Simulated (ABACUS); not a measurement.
The system is ScCuO2.

```
Cu Sc O
1.0
     1.60775    0.92823    5.69633
    -1.60775    0.92823    5.69633
     0.00000   -1.85647    5.69633
Cu Sc O
1 1 2
Direct
  0.00000 0.00000 0.00000
  0.50000 0.50000 0.50000
  0.89480 0.89480 0.89480
  0.10520 0.10520 0.10520
```

* Program: ABACUS 3.10.1
* Task: single point
* Functional: PBE
* Potentials or basis: PseudoDojo NC SR 0.4.1 PBE standard
* Cutoff: 1252 eV
* Density cutoff: 5007 eV
* Basis: plane waves
* k mesh: 10 × 10 × 10
* Occupations: fermi-dirac, width 0.05 eV
* Spin: no spin polarisation

On this cell: largest force 0.940 eV/Å; band gap on the k mesh 2.09 eV, direct.

The same run follows on a disturbed copy (atoms moved at random, drawn with an rms of 0.05 Å):

```
CELL_PARAMETERS angstrom
1.60775 0.92823 5.69633
-1.60775 0.92823 5.69633
0.00000 -1.85647 5.69633
ATOMIC_POSITIONS crystal
Cu 0.00401 0.99757 0.00023
Sc 0.48451 0.51381 0.49903
O 0.88604 0.89172 0.89180
O 0.10772 0.10592 0.09946
```

**Question.** What does the disturbed cell give?

**Answer.** 

Forces on the atoms (eV/Å):
```
Cu  -0.038  0.000 -1.507
Sc   0.298  0.013 -0.252
O   -0.102  0.059  0.820
O   -0.159 -0.072  0.939
```

A k mesh can miss the band edges.

Of two timed runs behind this (PBE single point; inputs of 4 atoms), the shorter needed 3.2 min of wall time and the longer 14 min, on 4 MPI ranks of Intel Xeon 6975P-C (Granite Rapids). Launch command: `OMP_NUM_THREADS=1 mpirun -np 4 abacus > log`. The hosts were shared with other jobs.
